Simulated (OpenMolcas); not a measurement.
**Pa³⁺ among point charges: CASSCF levels and susceptibility**

Aim: the splitting of the states of Pa³⁺ in the field of 12 point charges, its lowest levels with spin-orbit coupling and its magnetic susceptibility.

The numbers are computed with OpenMolcas 26.06 (state-averaged CASSCF, spin-orbit coupling by RASSI with atomic mean-field integrals), except any that are marked as measured or tabulated.

1 further run of the same task is left out (it didn't finish).

## (1) The system

| Item | Value |
| --- | --- |
| Species | Pa³⁺ (protactinium, Z = 91, 88 electrons) |
| Basis | ANO-RCC-VDZP [8s7p5d3f1g], 84 functions |
| Scalar Hamiltonian | DKH2, point nucleus |
| Inactive shells | 1s 2s 2p 3s 3p 3d 4s 4p 4d 4f 5s 5p 5d 6s 6p |
| Active space | 2 electrons in 7 orbitals (5f) |
| Some configurations of this space | 5f2 |
| Orbitals | optimised for the highest spin of each parity, averaged over all roots |

The outer shells:

5f2
```
5f [↑ ][↑ ][  ][  ][  ][  ][  ]
```

The ion sits among 12 point charges of -2 e arranged as a cuboctahedron (Oh), 2.46 Å from the ion. The active orbitals were held to one l.

Each step is its own input file, run in one work folder so that later steps find the files of earlier ones. Labels, J, g values, rates, χT and fits are worked out afterwards by a script from the matrices that RASSI stores. The input lists half of the charges; inversion (Group=XYZ) makes the rest.

## (2) GATEWAY and SEWARD: basis and integrals

Input file a.inp:

```
&GATEWAY
Coord
1

Pa 0.0 0.0 0.0
Basis=ANO-RCC-VDZP
Group=XYZ
NoMove
AngMom=0.0 0.0 0.0
AMFI
XField
6 Angstrom 0
1.739483 1.739483 0.000000 -2.000000
1.739483 -1.739483 0.000000 -2.000000
0.000000 1.739483 1.739483 -2.000000
0.000000 1.739483 -1.739483 -2.000000
1.739483 0.000000 1.739483 -2.000000
1.739483 0.000000 -1.739483 -2.000000
&SEWARD
```

What it wrote:

```text
Basis set label: PA.ANO-RCC...8S7P5D3F1G.

      Electronic valence basis set:
      ------------------
      Associated Effective Charge  91.000000 au
      Associated Actual Charge     91.000000 au
      Nuclear Model: Point charge

      Shell  nPrim  nBasis  Cartesian Spherical Contaminant
         s      27       8        X
         p      24       7        X
         d      18       5                 X
         f      14       3                 X
         g       6       1                 X
                  Relativistic Douglas-Kroll-Hess integrals:
                    - DKH order of Hamiltonian: 2
                    - DKH order of Properties : 0
                  Atomic mean-field integrals
```

## (3) Reference wave functions, triplets of even parity, 21 roots

Input file a.inp:

```
&RASSCF
FileOrb=start.orb
Symmetry=1
Spin=3
nActEl=2 0 0
Inactive=21 22
Ras2=0 7
CIRoot=21 21 1
SDav=21
CIMx=300
Iter=120 100
PrWF=0.3
OrbListing=Nothing
MaxOrb=0
SupSym
0
1
21 10 11 12 13 14 15 16 23 24 25 26 27 28 29 36 37 38 39 40 41 42
>>> COPY $Project.JobIph JOB001
```

start.orb holds the contracted functions of the basis, ordered by shell, or the orbitals of the step before.

What it wrote (excerpt; [...] marks lines left out):

```text
[...]
      Number of active orbitals                  7
[...]
      Spin quantum number                      1.0
[...]
      Active orbitals                            0   7
[...]
      Number of CSFs                            21
      Number of root(s) required                21
[...]
      Convergence after  9 iterations
[...]
      Natural orbitals and occupation numbers for root  1
      sym 2:   0.006721   0.077370   0.915909  -0.000000   0.077370   0.006721   0.915909
      Natural orbitals and occupation numbers for root  2
      sym 2:   0.006356   0.896311  -0.000000   0.896311   0.006356   0.097333   0.097333
      Natural orbitals and occupation numbers for root  3
      sym 2:   0.006354   0.006354   0.000000   0.896315   0.097331   0.097331   0.896315
::    RASSCF root number  1 Total energy: -27191.99537949
::    RASSCF root number  2 Total energy: -27191.99537949
::    RASSCF root number  3 Total energy: -27191.99537949
[...]
::    RASSCF root number 18 Total energy: -27191.96240043
::    RASSCF root number 19 Total energy: -27191.90216480
::    RASSCF root number 20 Total energy: -27191.90216480
::    RASSCF root number 21 Total energy: -27191.90216480
```

## (4) CASSCF: singlets of even parity, 28 roots

Input file a.inp:

```
&RASSCF
FileOrb=start.orb
Symmetry=1
Spin=1
nActEl=2 0 0
Inactive=21 22
Ras2=0 7
CIRoot=28 28 1
SDav=28
CIMx=300
Iter=120 100
PrWF=0.3
OrbListing=Nothing
MaxOrb=0
CIOnly
SupSym
0
1
21 10 11 12 13 14 15 16 23 24 25 26 27 28 29 36 37 38 39 40 41 42
>>> COPY $Project.JobIph JOB002
```

What it wrote (excerpt; [...] marks lines left out):

```text
[...]
      Number of active orbitals                  7
[...]
      Spin quantum number                      0.0
[...]
      Active orbitals                            0   7
[...]
      Number of CSFs                            28
      Number of root(s) required                28
[...]
      Natural orbitals and occupation numbers for root  1
      sym 2:   0.000000   0.078919   0.885521   0.033010   0.082112   0.031750   0.888688
      Natural orbitals and occupation numbers for root  2
      sym 2:   0.008170   0.116405   0.000143   0.006171   0.159057   0.886314   0.823740
      Natural orbitals and occupation numbers for root  3
      sym 2:   0.008299   0.000138   0.006277   0.824399   0.116258   0.158414   0.886215
::    RASSCF root number  1 Total energy: -27191.97501991
::    RASSCF root number  2 Total energy: -27191.97501991
::    RASSCF root number  3 Total energy: -27191.97501991
[...]
::    RASSCF root number 25 Total energy: -27191.89959276
::    RASSCF root number 26 Total energy: -27191.89959276
::    RASSCF root number 27 Total energy: -27191.89959276
::    RASSCF root number 28 Total energy: -27191.79218216
```

CIOnly: the orbitals of an earlier block are kept, and only the CI is solved.

## (5) State interaction with spin-orbit coupling

Input file a.inp:

```
&RASSI
NrOfJobIphs=2 21 28
1 2 3 4 5 6 7 8 9 10 11 12 13 14 15 16 17 18 19 20 21
1 2 3 4 5 6 7 8 9 10 11 12 13 14 15 16 17 18 19 20 21 22 23 24 25 26 27
28
IphNames
JOB001
JOB002
EJob
SpinOrbit
DIPRint=1.0
SOCoupling=1000.0
Subsets=2
Property=9
'ANGMOM' 1 'ANGMOM' 2 'ANGMOM' 3 'MLTPL  1' 1 'MLTPL  1' 2 'MLTPL  1' 3
'AMFI' 1 'AMFI' 2 'AMFI' 3
SOProperty=3
'ANGMOM' 1 'ANGMOM' 2 'ANGMOM' 3
```

What it wrote:

```text
SPIN-FREE ENERGIES:
  (Shifted by EMIN (a.u.) =     -27191.9953794904)

 SF State       Relative EMIN(au)   Rel lowest level(eV)    D:o, cm**(-1)      L_eff

     1             0.0000000000        0.0000000000              0.0000         4.8
     2             0.0000000013        0.0000000362              0.0003         4.8
     3             0.0000000013        0.0000000362              0.0003         4.8
     4             0.0037715082        0.1026279670            827.7504         5.0
     5             0.0037715082        0.1026279670            827.7504         5.0
     6             0.0037715091        0.1026279906            827.7506         5.0
     7             0.0071527470        0.1946361618           1569.8465         5.0
     8             0.0071527475        0.1946361754           1569.8466         5.0
     9             0.0146103388        0.3975675714           3206.5987         4.9
    10             0.0146103388        0.3975675714           3206.5987         4.9
    11             0.0146103388        0.3975675714           3206.5987         4.9
    22             0.0203595772        0.5540123194           4468.4107         4.0
    23             0.0203595772        0.5540123194           4468.4107         4.0
    24             0.0203595772        0.5540123194           4468.4107         4.0
    12             0.0239073731        0.6505527627           5247.0619         3.0
    13             0.0239073731        0.6505527627           5247.0619         3.0
    14             0.0239073731        0.6505527627           5247.0619         3.0
    25             0.0251344131        0.6839422227           5516.3660         4.0
    15             0.0253223780        0.6890570087           5557.6196         3.0
    26             0.0325244685        0.8850358743           7138.2957         4.0
    27             0.0325244685        0.8850358743           7138.2957         4.0
    28             0.0325244685        0.8850358743           7138.2957         4.0
    16             0.0329790576        0.8974058741           7238.0665         3.4
    17             0.0329790576        0.8974058741           7238.0665         3.4
    18             0.0329790576        0.8974058741           7238.0665         3.4
    29             0.0354038114        0.9633867869           7770.2385         4.1
    30             0.0354038114        0.9633867869           7770.2385         4.1
    31             0.0665921933        1.8120658932          14615.2971         2.6
    32             0.0665921933        1.8120658932          14615.2971         2.6
    33             0.0700117014        1.9051154483          15365.7924         3.3
    34             0.0700117033        1.9051155007          15365.7928         3.3
    35             0.0700117033        1.9051155007          15365.7928         3.3
    36             0.0817128921        2.2235210671          17933.9069         6.0
    37             0.0817128921        2.2235210671          17933.9069         6.0
    38             0.0817128937        2.2235211117          17933.9072         6.0
    39             0.0844045614        2.2967651204          18524.6600         5.7
    40             0.0844045614        2.2967651204          18524.6600         5.7
    41             0.0856756652        2.3313536189          18803.6350         6.0
    42             0.0912902423        2.4841340433          20035.8923         6.0
    43             0.0912902423        2.4841340433          20035.8923         6.0
Eigenvalues of complex Hamiltonian:
   -----------------------------------
  (Shifted by EMIN (a.u.) =     -27191.9953794904)

 SO State       Relative EMIN(au)   Rel lowest level(eV)    D:o, cm**(-1)     J-value

     1            -0.0225756389        0.0000000000              0.0000         3.0
     2            -0.0225756389        0.0000000001              0.0000         3.0
     3            -0.0225756383        0.0000000141              0.0001         3.5
     4            -0.0208769758        0.0462229769            372.8135         2.8
     5            -0.0208769746        0.0462230082            372.8137         3.5
     6            -0.0177996467        0.1299613669           1048.2091         1.8
     7            -0.0177996458        0.1299613914           1048.2093         3.7
     8            -0.0177996458        0.1299613911           1048.2093         3.7
     9            -0.0128490752        0.2646732807           2134.7340         3.2
    10            -0.0037522750        0.5122098238           4131.2508         2.9
    11            -0.0037522746        0.5122098355           4131.2509         3.7
    12            -0.0001809396        0.6093908105           4915.0684         4.1
    13            -0.0001809396        0.6093908105           4915.0684         4.1
    14            -0.0001809388        0.6093908337           4915.0685         3.7
    15             0.0024831447        0.6818842388           5499.7673         4.5
    16             0.0024831449        0.6818842438           5499.7673         3.7
    17             0.0024831449        0.6818842441           5499.7673         3.7
    18             0.0053161382        0.7589739179           6121.5375         2.0
    19             0.0053161382        0.7589739181           6121.5375         2.0
    20             0.0053161385        0.7589739277           6121.5376         1.6
    21             0.0084100811        0.8431643952           6800.5795         3.7
    22             0.0084100811        0.8431643949           6800.5795         4.3
    23             0.0084100811        0.8431643950           6800.5795         3.8
    24             0.0111418109        0.9174985478           7400.1248         2.7
    25             0.0111418112        0.9174985582           7400.1249         2.7
    26             0.0142571369        1.0022708867           8083.8599         4.3
    27             0.0163989665        1.0605530405           8553.9371         3.4
    28             0.0163989670        1.0605530553           8553.9373         2.9
    29             0.0163989671        1.0605530553           8553.9373         2.9
    30             0.0167256661        1.0694429896           8625.6394         4.0
    31             0.0167256664        1.0694429965           8625.6395         4.1
    32             0.0167256664        1.0694429967           8625.6395         4.1
    33             0.0175644517        1.0922675073           8809.7316         3.4
    34             0.0200575972        1.1601094537           9356.9138         3.8
    35             0.0200575972        1.1601094536           9356.9138         3.8
    36             0.0200575974        1.1601094586           9356.9138         4.4
    37             0.0220394113        1.2140373625           9791.8717         3.2
    38             0.0220394113        1.2140373626           9791.8717         3.2
    39             0.0220394112        1.2140373606           9791.8717         2.3
    40             0.0226616818        1.2309702062           9928.4443         4.1
    41             0.0240085330        1.2676198940          10224.0440         3.2
Weights of the five most important spin-orbit-free states for each spin-orbit state.

 SO State  Total energy (au)           Spin-free states, spin, and weights
 -------------------------------------------------------------------------------------------------------
    1        -0.022576       1 1.0  0.3144    3 1.0  0.2447    7 1.0  0.1962   24 0.0  0.0806    2 1.0  0.0697
    2        -0.022576       1 1.0  0.3144    2 1.0  0.2447    7 1.0  0.1908   23 0.0  0.0802    3 1.0  0.0697
    3        -0.022576       2 1.0  0.3144    3 1.0  0.3144    8 1.0  0.2580   22 0.0  0.0970   17 1.0  0.0038
    4        -0.020877       1 1.0  0.2613    4 1.0  0.2385    5 1.0  0.2382    3 1.0  0.0657    2 1.0  0.0650
    5        -0.020877       6 1.0  0.3178    2 1.0  0.1963    3 1.0  0.1956    5 1.0  0.0796    4 1.0  0.0793
    6        -0.017800       5 1.0  0.2883    4 1.0  0.2883    7 1.0  0.1572   10 1.0  0.0905   11 1.0  0.0900
    7        -0.017800       6 1.0  0.2883    5 1.0  0.2170    8 1.0  0.1196    9 1.0  0.0901   26 0.0  0.0714
    8        -0.017800       6 1.0  0.2883    4 1.0  0.2170    8 1.0  0.1163    9 1.0  0.0904   27 0.0  0.0714
    9        -0.012849       9 1.0  0.2790   11 1.0  0.2790   10 1.0  0.2790   25 0.0  0.1477    2 1.0  0.0038
   10        -0.003752       1 1.0  0.3344    4 1.0  0.1456    5 1.0  0.1452    3 1.0  0.0848    2 1.0  0.0824
   11        -0.003752       2 1.0  0.2520    3 1.0  0.2496    6 1.0  0.1939   10 1.0  0.0502   11 1.0  0.0498
   12        -0.000181       1 1.0  0.2971    8 1.0  0.2407    3 1.0  0.2081    2 1.0  0.0890    7 1.0  0.0762
```

These steps: 9.3 s of run time, 1 thread, shared host.

Spin-free states, with their symmetry labels:

```csv
state,degeneracy,E (cm-1),free-ion L (%)
3T1,3,0,H (88)
3T2,3,828,H (99)
3E,2,1570,H (100)
3T1,3,3207,H (95)
1T2,3,4468,G (98)
3T2,3,5247,F (99)
1A1,1,5516,G (99)
3A2,1,5558,F (100)
1T1,3,7138,G (99)
3T1,3,7238,F (83)
1E,2,7770,G (92)
1E,2,14615,D (89)
1T2,3,15366,D (76)
1T2,3,17934,I (99)
1E,2,18525,I (87)
1A2,1,18804,I (100)
1T1,3,20036,I (99)
1A1,1,20114,I (98)
3T1,3,20458,P (99)
1T2,3,21023,I (76)
1A1,1,44597,S (98)
```

With spin-orbit coupling:

```json
{"E (cm-1)": "0.0", "Degeneracy": "3", "Label": "T2", "2S+1": "3", "J": "3.97", "abs mJ (%)": "3 (56)"}
{"E (cm-1)": "372.8", "Degeneracy": "2", "Label": "E", "2S+1": "3", "J": "3.99", "abs mJ (%)": "2 (50)"}
{"E (cm-1)": "1048", "Degeneracy": "3", "Label": "T1", "2S+1": "3", "J": "4.04", "abs mJ (%)": "1 (57)"}
{"E (cm-1)": "2135", "Degeneracy": "1", "Label": "A1", "2S+1": "3", "J": "3.99", "abs mJ (%)": "0 (58)"}
{"E (cm-1)": "4131", "Degeneracy": "2", "Label": "E", "2S+1": "3", "J": "4.20", "abs mJ (%)": "2 (50)"}
{"E (cm-1)": "4915", "Degeneracy": "3", "Label": "T1", "2S+1": "3", "J": "4.92", "abs mJ (%)": "3 (56)"}
{"E (cm-1)": "5500", "Degeneracy": "3", "Label": "T2", "2S+1": "3", "J": "4.97", "abs mJ (%)": "2 (32)"}
{"E (cm-1)": "6122", "Degeneracy": "3", "Label": "T2", "2S+1": "3", "J": "2.43", "abs mJ (%)": "1 (61)"}
{"E (cm-1)": "6801", "Degeneracy": "3", "Label": "T1", "2S+1": "3", "J": "4.94", "abs mJ (%)": "1 (35)"}
{"E (cm-1)": "7400", "Degeneracy": "2", "Label": "E", "2S+1": "3", "J": "3.39", "abs mJ (%)": "2 (49)"}
{"E (cm-1)": "8084", "Degeneracy": "1", "Label": "A1", "2S+1": "3", "J": "5.34", "abs mJ (%)": "4 (71)"}
{"E (cm-1)": "8554", "Degeneracy": "3", "Label": "T2", "2S+1": "1", "J": "3.87", "abs mJ (%)": "3 (52)"}
{"E (cm-1)": "8626", "Degeneracy": "3", "Label": "T1", "2S+1": "3", "J": "5.08", "abs mJ (%)": "3 (34)"}
{"E (cm-1)": "8810", "Degeneracy": "1", "Label": "A2", "2S+1": "3", "J": "4.32", "abs mJ (%)": "2 (88)"}
{"E (cm-1)": "9357", "Degeneracy": "3", "Label": "T2", "2S+1": "3", "J": "5.05", "abs mJ (%)": "3 (31)"}
{"E (cm-1)": "9792", "Degeneracy": "3", "Label": "T1", "2S+1": "3", "J": "3.67", "abs mJ (%)": "1 (44)"}
{"E (cm-1)": "9928", "Degeneracy": "1", "Label": "A2", "2S+1": "3", "J": "5.08", "abs mJ (%)": "2 (80)"}
{"E (cm-1)": "10224", "Degeneracy": "2", "Label": "E", "2S+1": "3", "J": "4.20", "abs mJ (%)": "2 (47)"}
{"E (cm-1)": "10479", "Degeneracy": "3", "Label": "T2", "2S+1": "3", "J": "5.15", "abs mJ (%)": "1 (42)"}
{"E (cm-1)": "10807", "Degeneracy": "1", "Label": "A1", "2S+1": "1", "J": "4.61", "abs mJ (%)": "4 (54)"}
{"E (cm-1)": "11335", "Degeneracy": "3", "Label": "T1", "2S+1": "3", "J": "4.62", "abs mJ (%)": "1 (32)"}
{"E (cm-1)": "11597", "Degeneracy": "2", "Label": "E", "2S+1": "3", "J": "5.77", "abs mJ (%)": "0 (40)"}
{"E (cm-1)": "12211", "Degeneracy": "3", "Label": "T2", "2S+1": "3", "J": "5.21", "abs mJ (%)": "1 (35)"}
{"E (cm-1)": "14660", "Degeneracy": "3", "Label": "T2", "2S+1": "3", "J": "4.07", "abs mJ (%)": "3 (57)"}
```

Powder χT (cm³ K/mol): 0.91 at 2 K, 0.92 at 5 K, 0.92 at 10 K, 0.94 at 20 K, 0.98 at 50 K, 1.06 at 100 K, 1.11 at 150 K, 1.16 at 200 K, 1.20 at 250 K, 1.23 at 300 K.

Stevens parameters of the J = 4 multiplet, 2135 cm⁻¹ wide (cm⁻¹): B40 = 5.187e-01, B44 = 2.591e+00, B60 = -5.519e-03, B64 = 1.163e-01.

Orbitals of the lowest block (energies include the constant potential of the surroundings):

```csv
shell,space,energy (hartree),mean occupation,⟨r²⟩ (bohr²)
1s,inactive,-4145.1798,2.000,0.000241
2s,inactive,-775.7760,2.000,0.00396
2p,inactive,-652.4758,6.000,0.00350
3s,inactive,-195.0025,2.000,0.0258
3p,inactive,-159.9953,6.000,0.0273
3d,inactive,-126.4567,10.000,0.0230
4s,inactive,-47.7312,2.000,0.120
4p,inactive,-36.0355,6.000,0.138
4d,inactive,-23.2005,10.000,0.152
4f,inactive,-9.7454,14.000,0.153
5s,inactive,-7.6323,2.000,0.528
5p,inactive,-3.9192,6.000,0.661
5d,inactive,0.4191,10.000,0.938
5f,RAS2,,2.000,2.72
6s,inactive,2.3144,2.000,2.62
6p,inactive,3.3243,6.000,3.73
```

## (6) Outcome

```
                                            quantity                            value
                                              method                           CASSCF
                              spin-free ground state  3T1, 3-fold in its orbital part
first state of the same spin within the active space                  3T2 at 828 cm⁻¹
                                        lowest level                        3-fold T2
                                          next level                       372.8 cm⁻¹
                                         χT at 300 K                   1.23 cm³ K/mol
                           effective moment at 300 K                          3.14 μB
```

The spin-free ground state (3T1) comes to 88 % from free-ion H terms and keeps the highest spin of the shell. The singlets rest on orbitals optimised for another spin in at least one step, which raises them against the optimised states. Point charges carry no covalency, so the field is a model and not that of real ligands.

The OpenMolcas run behind this took 9.3 s of wall time on one thread (processor not recorded).
